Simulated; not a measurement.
This script for a scan of one input key of Gd3GaC, space group Pm-3m with the program through its Python package holds a mistake.

The script, `edit.py`:
```python
"""Keys set on an Input object, for Gd3GaC."""

import logging
import sys

import dft

logging.basicConfig(stream=sys.stdout, format="%(levelname)s %(message)s")
log = logging.getLogger("run")
log.setLevel(logging.INFO)

structure = (
    dft.Lattice.from_parameters(2.597395, 2.597395, 2.597395, alpha=90.0, beta=90.0, gamma=90.0)
    .atom("Gd", [0.5, 0.0, 0.0])
    .atom("Gd", [0.0, 0.5, 0.0])
    .atom("Gd", [0.0, 0.0, 0.5])
    .atom("Ga", [0.5, 0.5, 0.5])
    .atom("C", [0.0, 0.0, 0.0])
    .moments(Gd=4.9)
)

calculation = (
    structure.calculation()
    .functional("pbesol")
    .basis(470)  # cutoff of the orbital basis
    .kpoints(10, 10, 10, center="gamma")  # the mesh must be finer for metals
    .occupations("fermi_dirac")  # the run then minimises F = E - TS
    .spin("collinear")
    .scf(max_iterations=50)
    .band_table()
)
typed = calculation.input()
rows = []
for value in [4, 6, 9]:
    edited = typed.set(dft.key.basis.ecutrho_ratio, value)
    r = dft.Session.from_dict(edited).plan().execute().report
    rows.append((value, r["free_energy_ev"], r["n_iterations"], len(r["eigenvalues_ev"][0]) if "eigenvalues_ev" in r else 0))
log.info(" density ratio            F eV      iterations    bands listed")
for row in rows:
    log.info(f"{str(row[0]):>14s}  {row[1]:14.5f}  {row[2]:14d}  {row[3]:14d}")
```

```console
$ python edit.py
DeckWarning: where an SCF of this run starts from atoms to list the orders of its open shells, Gd (sites 0, 1, 2, from 0) starts with 6.64 μB on its 4f shell, in the place of the 4.90 μB that the deck gives it: an open f shell starts with all that it can hold by Hund's first rule. To start from spheres of the given moment, type scf.initial_density.shell_occupations: []
INFO  density ratio            F eV      iterations    bands listed
INFO              4    -31405.99228              29              53
INFO              6    -31405.99228              23              53
INFO              9    -31405.99228              35              53
```
(Warnings from the package without file and line, repeats left out.)

The script ran to its end, but the result can't be trusted. Why?

The fault: the cell is far too small. The change:

```diff
--- before
+++ after
@@ -12,3 +12,3 @@
 structure = (
-    dft.Lattice.from_parameters(2.597395, 2.597395, 2.597395, alpha=90.0, beta=90.0, gamma=90.0)
+    dft.Lattice.from_parameters(4.908153, 4.908153, 4.908153, alpha=90.0, beta=90.0, gamma=90.0)
     .atom("Gd", [0.5, 0.0, 0.0])
@@ -25,3 +25,3 @@
     .basis(470)  # cutoff of the orbital basis
-    .kpoints(10, 10, 10, center="gamma")  # the mesh must be finer for metals
+    .kpoints(5, 5, 5, center="gamma")  # the mesh must be finer for metals
     .occupations("fermi_dirac")  # the run then minimises F = E - TS
```

After the fix:

```console
$ python edit.py
DeckWarning: where an SCF of this run starts from atoms to list the orders of its open shells, Gd (sites 0, 1, 2, from 0) starts with 6.64 μB on its 4f shell, in the place of the 4.90 μB that the [...]
INFO  density ratio            F eV      iterations    bands listed
INFO              4    -31675.93898              12              53
INFO              6    -31675.93896              12              53
INFO              9    -31675.93896              12              53
```
(Warnings from the package without file and line, shortened, repeats left out.)

Notes:
- Absolute energies stand on the zero of these potentials, so only differences at equal settings mean something. A total without «per atom» is that of the whole cell that was run.
- Open f shells: without a Hubbard U, without spin-orbit coupling; the state reached hangs on the start and needn't be the lowest.
- The mesh is modest for a metal, so energies can be off by several to tens of meV an atom and pressures by half a GPa or more; differences at equal mesh fare better.
- The structure comes from a database of computed cells and needn't be a stable or known phase.
- Run time: 52 s on 1 thread of Arm Neoverse V1, with other jobs on the host, peak memory 0.72 GiB.
